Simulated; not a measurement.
A first try at a projected density of states of CaMg₆Cd, space group Amm2, using the program's Python interface.

`pdos_camg6cd.py`
```python
'''Projected density of states of CaMg6Cd.'''

import dft
from ase import Atoms
import numpy as np


def main() -> None:
    atoms = Atoms(
        ['Ca', 'Mg', 'Mg', 'Mg', 'Mg', 'Mg', 'Mg', 'Cd'],
        scaled_positions=[
            [0.0, 0.83096, 0.83096],
            [0.0, 0.33493, 0.82835],
            [0.0, 0.82835, 0.33493],
            [0.0, 0.33601, 0.33601],
            [0.5, 0.17634, 0.66244],
            [0.5, 0.66244, 0.17634],
            [0.5, 0.16695, 0.16695],
            [0.5, 0.66401, 0.66401],
        ],
        cell=[
            [5.20164, 0.0, 0.0],
            [0.0, 3.31492, 5.72149],
            [0.0, -3.31492, 5.72149],
        ],
        pbc=True,
    )
    system = dft.Crystal.from_ase(atoms)

    setup = (
        system.calculation()
        .functional(dft.Functional.LDA)
        .basis(420)
        .kpoints(mesh=(5, 4, 4))
        .occupations('methfessel_paxton')
        .scf(tolerance=1e-09)
        .scf(extra_bands=22)
    )
    result = setup.run()
    rep = result.report

    dos = result.density_of_states()
    energy = np.asarray(dos.energies_ev) - dos.fermi_ev
    curves = {}
    for site in result.projected_density_of_states().sites:
        for shell in site.shells:
            weight = sum(np.sum(curve.g_bin_mean_per_ev, axis=0) for curve in shell.curves)
            name = f'{site.species} {shell.label}'
            curves[name] = curves.get(name, 0) + weight

    step = energy[1] - energy[0]
    windows = [(-6, -3), (-3, 0), (0, 6)]
    print('states by shell in windows of E - E_F (eV):', windows)
    for name, g in curves.items():
        print(f'{name:8s}', ' '.join(f'{step * g[(energy >= a) & (energy < b)].sum():8.3f}' for a, b in windows))
    filled = (energy < 0) & (energy > -6)
    for name, g in curves.items():
        if g[filled].sum() * step > 0.5:
            print(f'centre of {name}: {np.average(energy[filled], weights=g[filled]):.2f} eV')


if __name__ == '__main__':
    main()
```

```console
$ python pdos_camg6cd.py
Traceback (most recent call last):
  File "pdos_camg6cd.py", line 63, in <module>
    main()
    ~~~~^^
  File "pdos_camg6cd.py", line 43, in main
    energy = np.asarray(dos.energies_ev) - dos.fermi_ev
                        ^^^^^^^^^^^^^^^
AttributeError: 'NoneType' object has no attribute 'energies_ev'
```

Why does it end like this?

The fault: the script reads a product that it never asked for. The correction:

Script `pdos_camg6cd.py`:
```python
'''Projected density of states of CaMg6Cd.'''

import dft
from ase import Atoms
import numpy as np


def main() -> None:
    atoms = Atoms(
        ['Ca', 'Mg', 'Mg', 'Mg', 'Mg', 'Mg', 'Mg', 'Cd'],
        scaled_positions=[
            [0.0, 0.83096, 0.83096],
            [0.0, 0.33493, 0.82835],
            [0.0, 0.82835, 0.33493],
            [0.0, 0.33601, 0.33601],
            [0.5, 0.17634, 0.66244],
            [0.5, 0.66244, 0.17634],
            [0.5, 0.16695, 0.16695],
            [0.5, 0.66401, 0.66401],
        ],
        cell=[
            [5.20164, 0.0, 0.0],
            [0.0, 3.31492, 5.72149],
            [0.0, -3.31492, 5.72149],
        ],
        pbc=True,
    )
    system = dft.Crystal.from_ase(atoms)

    setup = (
        system.calculation()
        .functional(dft.Functional.LDA)
        .basis(420)
        .kpoints(mesh=(5, 4, 4))
        .occupations('methfessel_paxton')
        .scf(tolerance=1e-09)
        .scf(extra_bands=22)
        .density_of_states(projected=True, energy_step=0.05)
    )
    result = setup.run()
    rep = result.report

    dos = result.density_of_states()
    energy = np.asarray(dos.energies_ev) - dos.fermi_ev
    curves = {}
    for site in result.projected_density_of_states().sites:
        for shell in site.shells:
            weight = sum(np.sum(curve.g_bin_mean_per_ev, axis=0) for curve in shell.curves)
            name = f'{site.species} {shell.label}'
            curves[name] = curves.get(name, 0) + weight

    step = energy[1] - energy[0]
    windows = [(-6, -3), (-3, 0), (0, 6)]
    print('states by shell in windows of E - E_F (eV):', windows)
    for name, g in curves.items():
        print(f'{name:8s}', ' '.join(f'{step * g[(energy >= a) & (energy < b)].sum():8.3f}' for a, b in windows))
    filled = (energy < 0) & (energy > -6)
    for name, g in curves.items():
        if g[filled].sum() * step > 0.5:
            print(f'centre of {name}: {np.average(energy[filled], weights=g[filled]):.2f} eV')


if __name__ == '__main__':
    main()
```

With that change:

```console
$ python pdos_camg6cd.py
states by shell in windows of E - E_F (eV): [(-6, -3), (-3, 0), (0, 6)]
Ca 3S       0.004    0.001    0.003
Ca 4S       0.408    0.781    0.550
Ca 3P       0.016    0.008    0.002
Mg 2S       0.004    0.003    0.003
Mg 3S       3.901    4.671    2.588
Mg 2P       0.001    0.001    0.000
Cd 4S       0.001    0.001    0.001
Cd 5S       1.077    0.501    0.273
Cd 4P       0.002    0.001    0.000
Cd 4D       0.016    0.024    0.017
centre of Ca 4S: -2.42 eV
centre of Mg 3S: -2.90 eV
centre of Cd 5S: -3.72 eV
```

What to keep in mind:
- For a metal this k-point mesh is coarse: on a finer one energies can move by several to tens of meV an atom and pressures by half a GPa or more, differences at one mesh by less.
- The empty d shell of the heavier alkali and alkaline-earth atoms, which makes much of a conduction band, may have no channel.
- This cell is a computed structure, which may not be the phase found in nature.
- Curves are summed over the cell's atoms. Only shells that the potentials hold have channels, so projections don't add up to the total, least of all where a shell is missing (p of most metals); heights and places of peaks move with the mesh.
- The computed bands are complete only to about 7.5 eV above the Fermi level; beyond that the density of states is undercounted.
- A band centre counts only the states inside the window taken.
- It ran for 24 s on 1 thread of Arm Neoverse V2 (shared host), peak memory 0.53 GiB.
